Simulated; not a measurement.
# Si: interstitial O, part 2 of 4

What does interstitial O do to the electrons of Si (C2/m host)? The defect is relaxed in a supercell and its densities are compared with the perfect crystal's.

DFT PBE, scalar-relativistic, plane waves, PAW. Earlier steps stand in the parts before.

### 3 Relaxing the defect cell

Atoms within 3.2 Å of the site are nudged at random by about 0.03 Å, and the nearest get small starting moments, so that symmetry and spin can break.

Edit input.yaml of step 2 so:

```diff
@@ -24,10 +24,10 @@
     - { symbol: Si, position: [0.514327, 0.241397, 0.815911] }
-    - { symbol: Si, position: [0.264327, 0.741397, 0.315911] }
-    - { symbol: Si, position: [0.764327, 0.741397, 0.315911] }
+    - { symbol: Si, position: [0.2641994153, 0.7413848572, 0.3139376506], spin: 0.5 }
+    - { symbol: Si, position: [0.7654573804, 0.7481201039, 0.3211939205] }
     - { symbol: Si, position: [0.235673, 0.258603, 0.684089] }
     - { symbol: Si, position: [0.735673, 0.258603, 0.684089] }
-    - { symbol: Si, position: [0.485673, 0.758603, 0.184089] }
+    - { symbol: Si, position: [0.4842935176, 0.7551774114, 0.1852932986] }
     - { symbol: Si, position: [0.985673, 0.758603, 0.184089] }
     - { symbol: Si, position: [0.146394, 0.019898, 0.565679] }
-    - { symbol: Si, position: [0.646394, 0.019898, 0.565679] }
+    - { symbol: Si, position: [0.6430912038, 0.0264594948, 0.5623130224], spin: 0.5 }
     - { symbol: Si, position: [0.396394, 0.519898, 0.065679] }
@@ -36,4 +36,7 @@
     - { symbol: Si, position: [0.603606, 0.480102, 0.934321] }
-    - { symbol: Si, position: [0.353606, 0.980102, 0.434321] }
-    - { symbol: Si, position: [0.853606, 0.980102, 0.434321] }
+    - { symbol: Si, position: [0.3498162473, 0.9828651607, 0.4336782079], spin: 0.5 }
+    - { symbol: Si, position: [0.8582651091, 0.9812848715, 0.436420811] }
+    - { symbol: O, position: [0.4978578514, 0.8333896079, 0.4121804758], spin: 0.5 }
+magnetization:
+  spin_polarized: true
 basis:
@@ -51,5 +54,10 @@
   stress: false
-  eigenvalues: true
+  eigenvalues: false
   bader: false
-  write_density: true
+  write_density: false
   volumetric_format: npy
+  populations: true
+relax:
+  adjacent_minimum: "off"
+  max_steps: 30
+  f_tol: 0.05
```

The run is started by

```console
$ dft run input.yaml --threads 4 --pin off --max-ram 10240MiB --backend cpu --events-out ev --progress --plain --runs-dir out
```

Output:

```text
settings of this run that can trade accuracy for cost: output.eigenvalues: false. Do not mix this run's numbers with those of runs without the same settings; the input reference describes each key
Warning: RAYON_NUM_THREADS=4 ignored (pool sized by the plan → 4); use --threads N
Engine: dft, aarch64-unknown-linux-gnu
Pseudopotentials: kind: paw
Pseudopotential: Si, paw, valence charge 4, recommended cutoff 420 eV (normal), Si.paw
Pseudopotential: O, paw, valence charge 6, recommended cutoff 420 eV (normal), O.paw
Functional definition: PBE
  parameter kappa = 0.804
  parameter beta = 0.06672455060314922
  exchange = pbe_x(kappa = kappa, mu = beta*pi^2/3)
  correlation = pbe_c(beta = beta)
Crystal: 33 atoms, lattice volume = 668.923 Å³
Basis set: ecut = 420 eV, 13067 PW (Γ), exchange–correlation on 108×128×144 points (8 copies of the dense FFT grid, shifted against one another)
Bands: 101, of which v1, the nominal top of the filled ones, is band 67 counted from 1 (66 counted from 0)
Symmetry: 1 space group operations
Space group: P1 (ITA 1), of the structure as read, at distance tolerance 8.7e-5 Å
Magnetic group: BNS 1.1 (UNI 1), of the structure as read, at distance tolerance 8.7e-5 Å
k-points: 4
Non-local potential: Si, projectors of the file, l = 0: 2, l = 1: 2, l = 2: 2
Non-local potential: O, projectors of the file, l = 0: 2, l = 1: 2, l = 2: 1
PAW form: soft (Blöchl's): semilocal exchange-correlation on the pseudo side does not see the compensation charge
PAW one-centre angular grid: Si, 110 points (default); XC on 64 Gauss nodes
PAW one-centre angular grid: O, 110 points (default); XC on 64 Gauss nodes
Initial density: superposition of atomic densities (chi_scale 0.1, normalization cell, long waves kept (reshape's long-wave potential 0.65 eV rms))
Starting moments: Σ|m| = 2 μB on 4 of 33 sites
Initial wavefunctions: pseudopotential atomic-orbital guess
Functional: x = pbe(κ = 0.804, μ = 0.2195149727645171), c = pbe(β = 0.06672455060314922)
SCF iter   1: F=—  HF=-20920.511044 eV  |F-HF|=—  |Δ(HF+E_count)|=         —  Δρ=4.85e-2 (↑4.85e-2 ↓4.33e-2)  dr2=1.31e2  dr2_m=1.23e-1  M=0.469 μB ∫|m|=0.793 μB  β_m=0.30  ethr=3.10e-3  ⟨swp⟩=6.6  Hψ=4023  notcnv=0  defer=55
preconditioner: auto → Kerker (q_TF=auto, 2.087 Å⁻¹)  [metal: Δε(μ)=0.013 eV  Ē_g=8.032 eV  σ=0.050 eV  W_gap=0.14  n_scr=106 (ndim 8)  ℏωp=16.6 eV  f_vac=0.000  D(μ)=7.53/eV (n_scr^D=30)]
spin=Collinear: Kerker preconditioning applied to the charge; magnetization (m = ρ↑ − ρ↓) channel mixes plain (no charge-response kernel on spin).
SCF iter   2: F=—  HF=-20911.458372 eV  |F-HF|=—  |Δ(HF+E_count)|=    9.05e0  Δρ=2.46e-2 (↑2.12e-2 ↓2.46e-2)  dr2=1.79e1  dr2_m=1.57e-1  M=0.000 μB ∫|m|=0.388 μB  β_m=0.30  ethr=3.10e-3  ⟨swp⟩=4.0  Hψ=2160  notcnv=0  defer=223
preconditioner: auto → Resta (q_TF=auto, 2.087 Å⁻¹)  ε∞=5.3  [insulator: Δε(μ)=0.235 eV  Ē_g=7.945 eV  σ=0.050 eV  W_gap=1.00  n_scr=106 (ndim 8)  ℏωp=16.5 eV  f_vac=0.000  D(μ)=0.03/eV (n_scr^D=0)  ε∞_Penn≈5.3]
spin=Collinear: Resta preconditioning applied to the charge; magnetization (m = ρ↑ − ρ↓) channel mixes plain (no charge-response kernel on spin).
SCF iter   3: F=—  HF=-20909.104130 eV  |F-HF|=—  |Δ(HF+E_count)|=    2.35e0  Δρ=1.45e-2 (↑1.39e-2 ↓1.45e-2)  dr2=7.51e0  dr2_m=8.20e-2  M=0.010 μB ∫|m|=0.313 μB  β_m=0.30  ethr=3.10e-3  ⟨swp⟩=2.9  Hψ=1340  notcnv=0  defer=232
SCF iter   4: F=—  HF=-20907.635420 eV  |F-HF|=—  |Δ(HF+E_count)|=    1.47e0  Δρ=6.90e-3 (↑6.90e-3 ↓4.93e-3)  dr2=1.23e0  dr2_m=3.44e-2  M=0.171 μB ∫|m|=0.286 μB  β_m=0.30  ethr=3.10e-3  ⟨swp⟩=3.2  Hψ=1337  notcnv=0  defer=228
SCF iter   5: F=—  HF=-20907.474166 eV  |F-HF|=—  |Δ(HF+E_count)|=   1.61e-1  Δρ=3.58e-3 (↑2.19e-3 ↓3.58e-3)  dr2=1.56e-1  dr2_m=2.53e-2  M=0.127 μB ∫|m|=0.219 μB  β_m=0.30  ethr=9.16e-4  ⟨swp⟩=3.1  Hψ=1340  notcnv=0  defer=220
SCF iter   6: F=—  HF=-20907.491013 eV  |F-HF|=—  |Δ(HF+E_count)|=   1.68e-2  Δρ=2.03e-3 (↑1.85e-3 ↓2.03e-3)  dr2=3.56e-2  dr2_m=1.65e-2  M=0.054 μB ∫|m|=0.161 μB  β_m=0.30  ethr=1.16e-4  ⟨swp⟩=2.1  Hψ=1063  notcnv=0  defer=220
SCF iter   7: F=—  HF=-20907.515179 eV  |F-HF|=—  |Δ(HF+E_count)|=   2.42e-2  Δρ=1.60e-3 (↑1.60e-3 ↓1.19e-3)  dr2=1.14e-2  dr2_m=1.01e-2  M=0.037 μB ∫|m|=0.130 μB  β_m=0.30  ethr=2.66e-5  ⟨swp⟩=2.5  Hψ=1235  notcnv=0  defer=220
Mixer restart at iter 7: flushing history
spin-set hold released at iteration 7 (site moments contracting): the magnetisation degrees of freedom join the quasi-Newton model from the next iteration; the mixer history was flushed
SCF iter   8: F=—  HF=-20907.521117 eV  |F-HF|=—  |Δ(HF+E_count)|=   5.94e-3  Δρ=1.09e-3 (↑1.06e-3 ↓1.09e-3)  dr2=5.29e-3  dr2_m=6.06e-3  M=0.032 μB ∫|m|=0.106 μB  β_m=0.65  ethr=8.49e-6  ⟨swp⟩=1.5  Hψ=855  notcnv=0  defer=220
SCF iter   9: F=—  HF=-20907.533428 eV  |F-HF|=—  |Δ(HF+E_count)|=   1.23e-2  Δρ=8.93e-4 (↑8.93e-4 ↓3.81e-4)  dr2=1.19e-2  dr2_m=5.41e-4  M=0.009 μB ∫|m|=0.042 μB  β_m=0.65  ethr=3.95e-6  ⟨swp⟩=2.4  Hψ=1132  notcnv=0  defer=220
SCF iter  10: F=—  HF=-20907.533377 eV  |F-HF|=—  |Δ(HF+E_count)|=   5.19e-5  Δρ=1.14e-4 (↑8.20e-5 ↓1.14e-4)  dr2=1.77e-4  dr2_m=3.41e-5  M=0.004 μB ∫|m|=0.016 μB  β_m=0.82  ethr=3.95e-6  ⟨swp⟩=2.4  Hψ=1156  notcnv=0  defer=220
SCF iter  11: F=—  HF=-20907.533608 eV  |F-HF|=—  |Δ(HF+E_count)|=   2.31e-4  Δρ=4.25e-5 (↑4.25e-5 ↓2.96e-5)  dr2=3.47e-5  dr2_m=3.24e-6  M=0.001 μB ∫|m|=0.006 μB  β_m=0.86  ethr=1.32e-7  ⟨swp⟩=2.4  Hψ=1273  notcnv=0  defer=217
SCF iter  12: F=—  HF=-20907.533637 eV  |F-HF|=—  |Δ(HF+E_count)|=   2.87e-5  Δρ=1.03e-5 (↑8.57e-6 ↓1.03e-5)  dr2=3.99e-6  dr2_m=1.67e-7  M=0.000 μB ∫|m|=0.002 μB  β_m=0.81  ethr=2.59e-8  ⟨swp⟩=4.0  Hψ=2205  notcnv=0
SCF iter  13: F=-20907.533638 eV  HF=-20907.533638 eV  |F-HF|=5.31e-8  |Δ(HF+E_count)|=   9.19e-7  Δρ=4.09e-6 (↑4.09e-6 ↓2.90e-6)  dr2=3.25e-7  dr2_m=4.89e-8  M=0.000 μB ∫|m|=0.002 μB  ethr=2.98e-9  ⟨swp⟩=3.0  Hψ=1667  notcnv=0
WARN: the starting moments were not kept: the SCF closed with an absolute magnetisation of 1.5e-3 μB, where they sum to 2 μB in size (4 sites). That is at most 0.1 of that sum. Measured as dr2_m measures the in/out step, that magnetisation stands 9.6e-8 eV from none, at or under the dr2_threshold of 6.3e-5 eV: it is no larger than a step whose dr2_m would equal this threshold. The system may hold no moment; this SCF shows only that its start led to no more than that. To try another start: raise the starting moments (crystal.atoms[].spin, magnetization.per_species, magnetization.initial_magnetization, or on a non-collinear deck that types none of these the spinor_matrix: blocks that start its atoms; where the total moment is fixed, keep their sum and leave initial_magnetization as it is; typed ones take the place of any that the run laid by itself, positive ones on a crystal's lanthanoids without a Hubbard term where scf.initial_density.shell_occupations: [] is typed) or, if the notice of its spin-set hold's release reads "site moments contracting" or "site moments show no strong build", lengthen the hold (scf.mixing.spin_hold: { on: { confirm: 4 } }). Each may lead to a state that holds a moment. A second SCF, from the converged charge density, with the starting moments and any scf.initial_density.shell_occupations laid on it anew, would have followed, and was not run: the deck does not ask for one (magnetization.retry_lost_moments is false, the default). To let it run, set magnetization.retry_lost_moments: true and run the deck again, where that key's refused combinations let it; where memory then withholds it, that run's warning says so.
SCF 1 converged in 13 iterations: F = -20907.533638 eV  dr2 = 3.25e-7
relax step   1: F+E_penalty+E_count = -20907.53363765 eV  Δ(F+E_penalty+E_count) = +0.000e0 eV  max|allowed force component| = 1.835e0 eV/Å  Δτ_max = 0.0000 Å  (13 SCF iters, dr2 threshold 6.25e-5 eV, accepted)
[... from here on, the SCF cycles and remarks between the steps are left out ...]
relax step   2: F+E_penalty+E_count = -20908.15972406 eV  Δ(F+E_penalty+E_count) = -6.261e-1 eV  max|allowed force component| = 2.744e0 eV/Å  Δτ_max = 0.1747 Å  (7 SCF iters, dr2 threshold 1.00e-4 eV, accepted)
relax step   3: F+E_penalty+E_count = -20908.85166899 eV  Δ(F+E_penalty+E_count) = -6.919e-1 eV  max|allowed force component| = 2.774e0 eV/Å  Δτ_max = 0.1948 Å  (7 SCF iters, dr2 threshold 1.00e-4 eV, accepted)
relax step   4: F+E_penalty+E_count = -20909.51519479 eV  Δ(F+E_penalty+E_count) = -6.635e-1 eV  max|allowed force component| = 1.995e0 eV/Å  Δτ_max = 0.1950 Å  (6 SCF iters, dr2 threshold 1.00e-4 eV, accepted)
relax step   5: F+E_penalty+E_count = -20910.01695178 eV  Δ(F+E_penalty+E_count) = -5.018e-1 eV  max|allowed force component| = 1.264e0 eV/Å  Δτ_max = 0.1950 Å  (7 SCF iters, dr2 threshold 1.00e-4 eV, accepted)
relax step   6: F+E_penalty+E_count = -20910.27683469 eV  Δ(F+E_penalty+E_count) = -2.599e-1 eV  max|allowed force component| = 6.877e-1 eV/Å  Δτ_max = 0.1947 Å  (6 SCF iters, dr2 threshold 1.00e-4 eV, accepted)
relax step   7: F+E_penalty+E_count = -20910.40760118 eV  Δ(F+E_penalty+E_count) = -1.308e-1 eV  max|allowed force component| = 3.457e-1 eV/Å  Δτ_max = 0.2000 Å  (7 SCF iters, dr2 threshold 1.00e-4 eV, accepted)
relax step   8: F+E_penalty+E_count = -20910.47063531 eV  Δ(F+E_penalty+E_count) = -6.303e-2 eV  max|allowed force component| = 1.499e-1 eV/Å  Δτ_max = 0.2000 Å  (7 SCF iters, dr2 threshold 3.02e-5 eV, accepted)
relax step   9: F+E_penalty+E_count = -20910.48344108 eV  Δ(F+E_penalty+E_count) = -1.281e-2 eV  max|allowed force component| = 5.038e-2 eV/Å  Δτ_max = 0.1085 Å  (7 SCF iters, dr2 threshold 4.23e-6 eV, accepted)
relax step  10: F+E_penalty+E_count = -20910.48492463 eV  Δ(F+E_penalty+E_count) = -1.484e-3 eV  max|allowed force component| = 1.440e-1 eV/Å  Δτ_max = 0.0288 Å  (8 SCF iters, accepted)
relax step  11: F+E_penalty+E_count = -20910.48625512 eV  Δ(F+E_penalty+E_count) = -1.330e-3 eV  max|allowed force component| = 3.132e-2 eV/Å  Δτ_max = 0.0298 Å  (7 SCF iters, accepted)
SCF converged after 7 iterations
Magnetization: 0.0000 μB (67.0000 up, 67.0000 down)
Absolute magnetization: 0.0000 μB (∫|ρ↑−ρ↓|, with the PAW one-centre terms)
Spin contamination: 0.0000 ħ² per cell (⟨S²⟩ above its minimum at these occupations)
Per-site moments (μB) at R_I (Å): [(6.57525567891121e-8, 0.9518368585214959), (1.2429441896328763e-9, 0.96198464753579), (-1.6815992581223673e-8, 0.9653051698139661), (-4.330884886574383e-9, 0.9627755264609583), (6.669020090105959e-9, 0.9627755264609583), (3.096647590624159e-8, 0.9640763344911684), (-4.9701996526019844e-8, 0.9615763734580078), (1.7075490153263458e-8, 0.9579283783011427), (-5.766299854536015e-9, 0.9770039844734054), (8.550385964955753e-9, 0.9813013629014994), (8.27347077596584e-8, 0.9724904820740917), (-5.729434983561554e-8, 0.9693050127995947), (1.1298061855944056e-8, 0.9793358029788067), (2.6619587953920905e-9, 0.982576941190451), (8.355659210413341e-8, 0.9755572803835848), (-1.7477245815014497e-8, 0.972800407679914), (1.1575450007082941e-8, 0.9502055757013327), (-3.9821715254454556e-8, 0.9536896728618471), (-1.937152702950219e-8, 0.6858699787214269), (3.730342839509393e-8, 0.9598684415798568), (6.186790083137209e-8, 0.9477901592337925), (4.4671131686417755e-8, 0.9428360437345584), (7.926283386674546e-8, 0.9522974517396209), (4.561761591470311e-8, 0.9554711700344053), (-2.009677971582202e-7, 0.9477901592337925), (-3.2506471668636454e-7, 0.9428360437345584), (-5.699484549700308e-8, 0.9522974517396209), (4.3634797834235376e-8, 0.9554711700344053), (2.7263812227192284e-9, 0.9502055757013327), (-2.8835284759084217e-8, 0.9536896728618471), (7.495229757656556e-8, 0.6947713711529677), (2.304899063985101e-8, 0.9598684415798568), (-1.2133518556419012e-7, 0.6858699787214269)]
Free energy (F): -20910.486255 eV
Harris-Foulkes:  -20910.486255 eV  (|F-HF|=6.81e-9)
Internal energy: -20910.486255 eV  (E = F + TS)
E sigma→0 (E₀):  -20910.486255 eV
Fermi energy:    6.098734 eV
--- Per-component energies (eV) ---
  E_band       = 82.951388
  E_kinetic    = 1475.606456
  E_local      = -1768.559076  (includes V_loc(G=0)·N_el)
  E_nonlocal   = 878.609375
  E_hartree    = 602.446871
  E_xc         = -1841.063428
  E_vxc        = -1591.591492  (∫ρ·V_xc dr)
  E_paw        = -16568.157031  (= ΣΔE_a)
  E_vpaw       = -116.011405  (= ΣTr[D̂ρ^β])
  E_aug_tail   = 0.002673  (compensation charges beyond the density's cutoff)
  E_ewald      = -3689.372096
  E_smearing   = -0.000000  (= −TS)
  E_closure    = -0.000000  (closes the sum)
  Σ components = -20910.486255   (vs F -20910.486255, Δ=0.00e0)
--- Forces (eV/Å), atoms counted from 1 ---
  atom   1  Si     0.00439943    -0.01127914     0.00338551
  atom   2  Si    -0.00200397    -0.00902262     0.00927906
  atom   3  Si    -0.00147891    -0.01543906    -0.00758116
  atom   4  Si     0.00055460    -0.00831627     0.00612874
  atom   5  Si     0.01401313     0.00556314    -0.01055917
  atom   6  Si    -0.00130252    -0.00357686    -0.00226998
  atom   7  Si    -0.00519466     0.01328586    -0.00405507
  atom   8  Si     0.00403611    -0.01532238     0.00394277
  atom   9  Si    -0.01343308     0.00720398    -0.00430025
  atom  10  Si    -0.01630072     0.00579151    -0.00449607
  atom  11  Si     0.01800367     0.01307271    -0.00133118
  atom  12  Si    -0.00112711     0.00888615     0.00562614
  atom  13  Si     0.00915418    -0.00228001    -0.00454713
  atom  14  Si     0.00219541     0.00988203     0.00727368
  atom  15  Si    -0.01421027    -0.00579259     0.00790196
  atom  16  Si     0.00074360    -0.00109717     0.00825481
  atom  17  Si     0.00250521     0.01116301     0.00222125
  atom  18  Si    -0.00085905    -0.00665864    -0.00212007
  atom  19  Si     0.00016071     0.00526078     0.02673607
  atom  20  Si     0.00430566     0.03132111     0.00114725
  atom  21  Si     0.00732707    -0.00448402    -0.00753081
  atom  22  Si    -0.01371420    -0.00330471     0.00806255
  atom  23  Si    -0.00624932    -0.01338115    -0.01601309
  atom  24  Si    -0.00088410    -0.01056395     0.01841546
  atom  25  Si     0.01089241     0.00609276     0.01005069
  atom  26  Si    -0.00088549    -0.00201698    -0.00633795
  atom  27  Si    -0.00168416     0.00620090    -0.00057302
  atom  28  Si     0.00094523     0.00733321    -0.01501145
  atom  29  Si    -0.00379951    -0.01000321     0.00021899
  atom  30  Si     0.00087263     0.00374367     0.00248546
  atom  31  Si    -0.00193624    -0.01669659    -0.02912048
  atom  32  Si    -0.00252521    -0.00945501     0.00070996
  atom  33  O      0.00748250     0.01385818    -0.00599235
  max |Σ_I F_I| component: 3.14e-5 eV/Å
--- Relaxed structure (11 steps of the walk, 11 accepted, 0 SCFs on fresh bases) ---
  F+E_penalty+E_count = -20910.48625512 eV   max|allowed force component| = 3.132e-2 eV/Å
  atoms:
    - { symbol: Si, position: [0.21180368275824119, 0.46308968383329174, 0.3715240222569218] }
    - { symbol: Si, position: [0.47175567579871275, 0.9961213191602893, 0.8769566700089579] }
    - { symbol: Si, position: [0.7217479298004977, 0.4874830161893522, 0.38125027321746535] }
    - { symbol: Si, position: [0.9747980386439923, 0.9961111516267765, 0.8819000032001855] }
    - { symbol: Si, position: [0.03750584765880553, 0.0029239068285681624, 0.11783054098471378] }
    - { symbol: Si, position: [0.28507248704545135, 0.5155008580912787, 0.6110844321371567] }
    - { symbol: Si, position: [0.5327391969551948, -0.0024475231122176658, 0.1123469799905761] }
    - { symbol: Si, position: [0.789935029561235, 0.5147027932228391, 0.6182428671831491] }
    - { symbol: Si, position: [0.16783595065464896, 0.8940307034291886, 0.7623009725105706] }
    - { symbol: Si, position: [0.6701307988073746, 0.8939447643633233, 0.763589287787311] }
    - { symbol: Si, position: [0.419232380415413, 0.37233614501704493, 0.26305979168884686] }
    - { symbol: Si, position: [0.9069004012106539, 0.3750916512374851, 0.25982592058053033] }
    - { symbol: Si, position: [0.09469354432960936, 0.623084791396922, 0.7296187312425517] }
    - { symbol: Si, position: [0.5904799426365392, 0.6223868022716317, 0.7265800481520873] }
    - { symbol: Si, position: [0.34340125911399677, 0.1027254678738403, 0.23045074167742957] }
    - { symbol: Si, position: [0.8348013325553925, 0.10671938006498323, 0.22590166525052935] }
    - { symbol: Si, position: [0.02730927565844507, 0.24976777335580125, 0.8247021267976793] }
    - { symbol: Si, position: [0.5218011363946478, 0.2462656743230217, 0.813772745144873] }
    - { symbol: Si, position: [0.2586080713274647, 0.7075634154156458, 0.30489217383539363] }
    - { symbol: Si, position: [0.7688850334377103, 0.738904720042596, 0.32035568558630007] }
    - { symbol: Si, position: [0.24336519325893677, 0.27268306989370794, 0.688999957859135] }
    - { symbol: Si, position: [0.7541162902628002, 0.2715687946876846, 0.6916268568047358] }
    - { symbol: Si, position: [0.49258757985252716, 0.7530334971167146, 0.18514184784388946] }
    - { symbol: Si, position: [0.987831277901771, 0.7559748807316979, 0.18704241224648438] }
    - { symbol: Si, position: [0.14803843644576015, 0.03818732086622506, 0.5675443753578009] }
    - { symbol: Si, position: [0.6648756241724977, 0.03888745812068589, 0.5696949083062135] }
    - { symbol: Si, position: [0.40390128724503155, 0.5158392758352375, 0.06573580360875628] }
    - { symbol: Si, position: [0.8980408558902007, 0.5199769717026396, 0.06380938372599457] }
    - { symbol: Si, position: [0.11316700654904047, 0.49106873188137984, 0.9351753262406464] }
    - { symbol: Si, position: [0.6083724959418197, 0.48663306400672435, 0.9281759302262941] }
    - { symbol: Si, position: [0.3693154700937965, 1.0025403425786963, 0.4509139487790562] }
    - { symbol: Si, position: [0.857033675974964, 0.9828946064997117, 0.43149696375527125] }
    - { symbol: O, position: [0.3249655165468285, 0.8115879988472342, 0.4532419928124963] }
--- Löwdin populations: 33 sites ---
  site symbol       q [e]    m [muB]
     0     Si      3.9995     0.0000
     1     Si      3.9616     0.0000
     2     Si      3.9541    -0.0000
     3     Si      3.9618    -0.0000
     4     Si      3.9497     0.0000
     5     Si      3.9338     0.0000
     6     Si      3.9562    -0.0000
     7     Si      3.9571     0.0000
     8     Si      3.9378    -0.0000
     9     Si      3.9374     0.0000
    10     Si      3.9438     0.0000
    11     Si      3.9405    -0.0000
    12     Si      3.9324     0.0000
    13     Si      3.9344     0.0000
    14     Si      3.9882     0.0000
    15     Si      3.9480    -0.0000
    16     Si      3.9820     0.0000
    17     Si      3.9736    -0.0000
    18     Si      3.4502    -0.0000
    19     Si      3.9685     0.0000
    20     Si      3.9851     0.0000
    21     Si      3.9863     0.0000
    22     Si      4.0354     0.0000
    23     Si      4.0344     0.0000
    24     Si      3.9698    -0.0000
    25     Si      3.9647    -0.0000
    26     Si      3.9509    -0.0000
    27     Si      3.9499     0.0000
    28     Si      3.9520     0.0000
    29     Si      3.9547    -0.0000
    30     Si      3.4586     0.0000
    31     Si      3.9516     0.0000
    32      O      6.7512    -0.0000
  spilling = 0.010783 (of n_electrons = 134.000000)
settings of this run that can trade accuracy for cost: output.eigenvalues: false. Do not mix this run's numbers with those of runs without the same settings; the input reference describes each key
```

It took 87 s on 4 threads of Arm Neoverse V2, shared host; peak memory 1.9 GiB.

```
step  energy from step 1 (eV)  largest force component (eV/Å)
   1                    0.000                           1.835
   2                   -0.626                           2.744
   3                   -1.318                           2.774
   4                   -1.982                           1.995
   5                   -2.483                           1.264
   6                   -2.743                           0.688
   7                   -2.874                           0.346
   8                   -2.937                           0.150
   9                   -2.950                           0.050
  10                   -2.951                           0.144
  11                   -2.953                           0.031
```

(Continued in part 3 of 4.)
